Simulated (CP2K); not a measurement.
# AsH3 (arsine) at wB97X/cc-pVTZ

What is the vertical singlet–triplet gap of AsH3 (arsine) at wB97X/cc-pVTZ? 

The calculation is run with CP2K 2026.2.

1 further run of the same task is left out (set aside as unsound or not needed).

**The experiment to reproduce.**

NIST CCCBDB quotes, for the gas: dipole moment 0.2 D.

How close the calculation comes is told below.

## Step 1: The structure to begin with

AsH3 has 4 atoms, charge 0, and is taken as a singlet. SMILES: `[AsH3]`. Geometry: relaxed at PBE0-D4/def2-TZVP.

Bond lengths: As1–H2 1.522 Å, As1–H3 1.522 Å, As1–H4 1.522 Å. Angles: H2–As1–H3 92.0°, H2–As1–H4 92.0°, H3–As1–H4 92.0°.

## Step 2: The energy at wB97X/cc-pVTZ

Contents of molecule.inp:

```
&GLOBAL
  PROJECT molecule
  RUN_TYPE ENERGY
  PRINT_LEVEL MEDIUM
&END GLOBAL

&FORCE_EVAL
  METHOD QUICKSTEP
  &DFT
    BASIS_SET_FILE_NAME ./cc_pvtz.basis
    POTENTIAL_FILE_NAME POTENTIAL
    CHARGE 0
    MULTIPLICITY 1
    &QS
      METHOD GAPW
      EPS_DEFAULT 1.0E-10
    &END QS
    # plane-wave cutoff in Ry
    &MGRID
      CUTOFF 280
      REL_CUTOFF 50
      NGRIDS 4
    &END MGRID
    # cluster boundary conditions
    &POISSON
      PERIODIC NONE
      POISSON_SOLVER MULTIPOLE
    &END POISSON
    # self-consistent field
    &SCF
      SCF_GUESS ATOMIC
      EPS_SCF 1.0E-07
      MAX_SCF 100
      ADDED_MOS 5
      &DIAGONALIZATION
        ALGORITHM STANDARD
      &END DIAGONALIZATION
      &MIXING
        METHOD DIRECT_P_MIXING
        ALPHA 0.4
      &END MIXING
    &END SCF
    &XC
      &XC_FUNCTIONAL
        &HYB_GGA_XC_WB97X
        &END HYB_GGA_XC_WB97X
      &END XC_FUNCTIONAL
      &HF
        FRACTION 1.0
        &SCREENING
          EPS_SCHWARZ 1.0E-10
          SCREEN_ON_INITIAL_P F
        &END SCREENING
        &INTERACTION_POTENTIAL
          POTENTIAL_TYPE MIX_CL
          SCALE_COULOMB 0.157706
          SCALE_LONGRANGE 0.842294
          OMEGA 0.3
        &END INTERACTION_POTENTIAL
        &MEMORY
          MAX_MEMORY 1050
        &END MEMORY
      &END HF
    &END XC
    &PRINT
      &MOMENTS
        PERIODIC F
        REFERENCE COM
        MAX_MOMENT 1
      &END MOMENTS
      &MO ON
        ENERGIES T
        OCCUPATION_NUMBERS T
        NDIGITS 6
        &EACH
          QS_SCF 0
        &END EACH
        ADD_LAST NUMERIC
      &END MO
      &LOWDIN ON
      &END LOWDIN
      &HIRSHFELD OFF
      &END HIRSHFELD
    &END PRINT
  &END DFT
  &SUBSYS
    &CELL
      ABC [angstrom] 9 8.3 8.8
      PERIODIC NONE
    &END CELL
    &COORD
      As     4.351250     4.675200     3.911550
      H      4.916950     4.817900     5.316950
      H      3.499050     3.482100     4.318650
      H      5.500950     3.775100     3.483050
    &END COORD
    &KIND As
      BASIS_SET cc-pVTZ
      POTENTIAL ALL
      LEBEDEV_GRID 194
      RADIAL_GRID 100
    &END KIND
    &KIND H
      BASIS_SET cc-pVTZ
      POTENTIAL ALL
      LEBEDEV_GRID 194
      RADIAL_GRID 100
    &END KIND
  &END SUBSYS
&END FORCE_EVAL
```

Run with:

```console
OMP_NUM_THREADS=1 cp2k.psmp molecule.inp > molecule.out
```

Standard output:

```text
CP2K| version string:                                       CP2K version 2026.2
 CP2K| Input file name                                              molecule.inp

 GLOBAL| Basis set file name                                     ./cc_pvtz.basis
 GLOBAL| Potential file name                                           POTENTIAL
 GLOBAL| Coordinate file name                                      __STD_INPUT__
 GLOBAL| Method name                                                        CP2K
 GLOBAL| Project name                                                   molecule
 GLOBAL| Run type                                                         ENERGY
 GLOBAL| FFT library                                                       FFTW3
 GLOBAL| Diagonalization library                                       ScaLAPACK
 GLOBAL| Global print level                                               MEDIUM
 GLOBAL| Total number of message passing processes                             1
 GLOBAL| Number of threads for this process                                    1
 GLOBAL| CPU model name                                                  UNKNOWN

 CELL| Volume [angstrom^3]:                                           657.360000
 CELL| Vector a [angstrom]:       9.000     0.000     0.000   |a| =     9.000000
 CELL| Vector b [angstrom]:       0.000     8.300     0.000   |b| =     8.300000
 CELL| Vector c [angstrom]:       0.000     0.000     8.800   |c| =     8.800000
 CELL| Angle (b,c), alpha [degree]:                                    90.000000
 CELL| Angle (a,c), beta  [degree]:                                    90.000000
 CELL| Angle (a,b), gamma [degree]:                                    90.000000
 CELL| Numerically orthorhombic:                                             YES
 CELL| Periodicity                                                          NONE

 GENERATE|  Preliminary Number of Bonds generated:                             0
 GENERATE|  Achieved consistency in connectivity generation.

 PW_GRID| Information for grid number                                          1
 PW_GRID| Cutoff [a.u.]                                                     39.3
 PW_GRID| spherical cutoff:                                                   NO
 PW_GRID|   Bounds   1              0      49                Points:          50
 PW_GRID|   Bounds   2              0      49                Points:          50
 PW_GRID|   Bounds   3              0      49                Points:          50
 PW_GRID| Volume element (a.u.^3)  0.3549E-01     Volume (a.u.^3)      4436.0852
 PW_GRID| Grid span                                                    HALFSPACE

 DFT| Spin restricted Kohn-Sham (RKS) calculation                            RKS
 DFT| Multiplicity                                                             1
 DFT| Number of spin states                                                    1
 DFT| Charge                                                                   0
 DFT| Self-interaction correction (SIC)                                       NO
 DFT| Cutoffs: density                                              1.000000E-10
 DFT|          gradient                                             1.000000E-10
 DFT|          tau                                                  1.000000E-10
 DFT|          cutoff_smoothing_range                               0.000000E+00
 DFT| XC density smoothing                                                  NONE
 DFT| XC derivatives                                                          PW

 FUNCTIONAL| HYB_GGA_XC_WB97X:
 FUNCTIONAL| {scale=1.000, spin-unpolarized}

[... 210 lines left out ...]
                  Iteration          Convergence                     Energy [au]
[... 7 lines left out ...]
 Energy components [Hartree]           Total Energy ::        -2232.460298468900
                                        Band Energy ::        -1298.494534813401
                                     Kinetic Energy ::         2231.382980776174
                                   Potential Energy ::        -4463.843279245074
[... 1 line left out ...]
                                        Core Energy ::        -3112.646490614302
                                          XC Energy ::          -79.606120178716
                                     Coulomb Energy ::          959.792312324118
[... 21 lines left out ...]
                  Iteration          Convergence                     Energy [au]
[... 6 lines left out ...]
 Energy components [Hartree]           Total Energy ::           -0.444980481245
                                        Band Energy ::           -0.230497515537
                                     Kinetic Energy ::            0.428890950505
                                   Potential Energy ::           -0.873871431749
[... 1 line left out ...]
                                        Core Energy ::           -0.496259094140
                                          XC Energy ::           -0.234236765819
                                     Coulomb Energy ::            0.285515378714
[... 19 lines left out ...]
  Step     Update method      Time    Convergence         Total energy    Change
[... 1 line left out ...]
  Decoupling Energy:                                               0.0002962247
[... 1 line left out ...]
 POWELL| Error in trust region
 POWELL| Error in trust region
[... 2 lines left out ...]
  Decoupling Energy:                                               0.0002201599
[... 1 line left out ...]
  Decoupling Energy:                                               0.0001844635
[... 1 line left out ...]
  Decoupling Energy:                                               0.0001644762
[... 1 line left out ...]
  Decoupling Energy:                                               0.0001520145
[... 1 line left out ...]
  Decoupling Energy:                                               0.0001437310
[... 1 line left out ...]
  Decoupling Energy:                                               0.0001380144
[... 1 line left out ...]
  Decoupling Energy:                                               0.0001234999
[... 1 line left out ...]
  Decoupling Energy:                                               0.0001233766
[... 1 line left out ...]
  Decoupling Energy:                                               0.0001232108
[... 1 line left out ...]
  Decoupling Energy:                                               0.0001233337
[... 1 line left out ...]
  Decoupling Energy:                                               0.0001233016
[... 1 line left out ...]
  Decoupling Energy:                                               0.0001232988
[... 1 line left out ...]
  Decoupling Energy:                                               0.0001232979
[... 1 line left out ...]
  Decoupling Energy:                                               0.0001232973
[... 1 line left out ...]
  Decoupling Energy:                                               0.0001232973
[... 2 lines left out ...]
  *** SCF run converged in    16 steps ***

  Electronic density on regular grids:        -20.2288859651       15.7711140349
  Core density on regular grids:               36.0000000000        0.0000000000
  Hard and soft densities (Lebedev):          -42.4556215437      -26.6845076260
  Total Rho_soft + Rho1_hard - Rho1_soft      -35.9999998828
  Total charge density (r-space):               0.0000001172
  Total Rho_soft + Rho0_soft (g-space):         0.0000000475

  Overlap energy of the core charge distribution:               0.00000844085971
  Self energy of the core charge distribution:               -595.00301464921063
  Core Hamiltonian energy:                                  -1811.60178782547155
  Hartree energy:                                             122.82864627264114
  Exchange-correlation energy:                                -11.27164986899903
  Hartree-Fock Exchange energy:                               -17.91170766417887

  GAPW| Exc from hard and soft atomic rho1:                   -54.99188256834994
  GAPW| local Eh = 1 center integrals:                        130.20841004490936

  Total energy:                                             -2237.74297781780024

 MO| EIGENVALUES AND OCCUPATION NUMBERS
 MO|
 MO|  Index      Eigenvalue [a.u.]        Eigenvalue [eV]             Occupation
 MO|      1            -425.658451          -11582.755498               2.000000
 MO|      2             -53.859120           -1465.581188               2.000000
 MO|      3             -48.147290           -1310.154401               2.000000
[... 19 lines of this table left out ...]
 MO|     23               0.260348               7.084418               0.000000
 MO| Sum:                                                              36.000000
 MO| E(Fermi):           -0.370573 a.u.        -10.083807 eV
 MO| Band gap:            0.468320 a.u.         12.743629 eV

 !-----------------------------------------------------------------------------!
                     Mulliken Population Analysis

 #  Atom  Element  Kind  Atomic population                           Net charge
       1     As       1         32.987338                              0.012662
       2     H        2          1.004795                             -0.004795
       3     H        2          1.003549                             -0.003549
       4     H        2          1.004319                             -0.004319
 # Total charge                             36.000000                  0.000000

 !-----------------------------------------------------------------------------!

 LOWDIN POPULATION ANALYSIS

 #  Atom  Element  Kind  Atomic population                           Net charge
       1     As       1         32.390629                              0.609371
       2     H        2          1.203327                             -0.203327
       3     H        2          1.202883                             -0.202883
       4     H        2          1.203161                             -0.203161
 # Total charge                             36.000000                 -0.000000

 ELECTRIC/MAGNETIC MOMENTS
  Reference Point [Bohr]              8.24376461      8.78718379      7.42557868
  Charges
    Electronic=    -36.00000000    Core=    36.00000000    Total=    -0.00000000
  Dipoles are based on the traditional operator.
  Dipole moment [Debye]
    X=  0.1294808E+00 Y= -0.3080034E+00 Z=  0.2130433E+00  Total=      0.3962560

 ENERGY| Total FORCE_EVAL ( QS ) energy [hartree]          -2237.742977817800238

 MEMORY| Estimated peak process memory [MiB]                                 512

 -------------------------------------------------------------------------------
 ----                             MULTIGRID INFO                            ----
 -------------------------------------------------------------------------------
 count for grid        1:         203165          cutoff [a.u.]          140.00
 count for grid        2:           9896          cutoff [a.u.]           46.67
 count for grid        3:           4993          cutoff [a.u.]           15.56
 count for grid        4:            868          cutoff [a.u.]            5.19
 total gridlevel count  :         218922

 -------------------------------------------------------------------------------
 -                                                                             -
 -                                T I M I N G                                  -
 -                                                                             -
 -------------------------------------------------------------------------------
 SUBROUTINE                       CALLS  ASD         SELF TIME        TOTAL TIME
                                MAXIMUM       AVERAGE  MAXIMUM  AVERAGE  MAXIMUM
 CP2K                                 1  1.0    0.014    0.014  110.822  110.822
 qs_energies                          1  2.0    0.000    0.000  110.551  110.551
 scf_env_do_scf                       1  3.0    0.000    0.000  110.417  110.417
 scf_env_do_scf_inner_loop           16  4.0    0.001    0.001  110.416  110.416
 qs_ks_update_qs_env                 16  5.0    0.000    0.000  109.155  109.155
 rebuild_ks_matrix                   16  6.0    0.000    0.000  109.154  109.154
 qs_ks_build_kohn_sham_matrix        16  7.0    0.002    0.002  109.154  109.154
 hfx_ks_matrix                       16  8.0    0.000    0.000   94.926   94.926
 integrate_four_center               16  9.0    0.004    0.004   94.925   94.925
 integrate_four_center_main          16 10.0    0.002    0.002   92.400   92.400
 integrate_four_center_bin           16 11.0   92.398   92.398   92.398   92.398
 qs_vxc_create                       16  8.0    0.000    0.000    6.272    6.272
 xc_vxc_pw_create                    16  9.0    0.061    0.061    6.272    6.272
 calculate_vxc_atom                  16  8.0    0.376    0.376    5.053    5.053
 fft_wrap_pw1pw2                    293 10.3    0.005    0.005    4.868    4.868
 -------------------------------------------------------------------------------

 -------------------------------------------------------------------------------
```

It took 1.9 min on 1 thread of Arm Neoverse V1, shared host; peak memory 0.5 GiB.

(Part 1 of 2 ends here.)
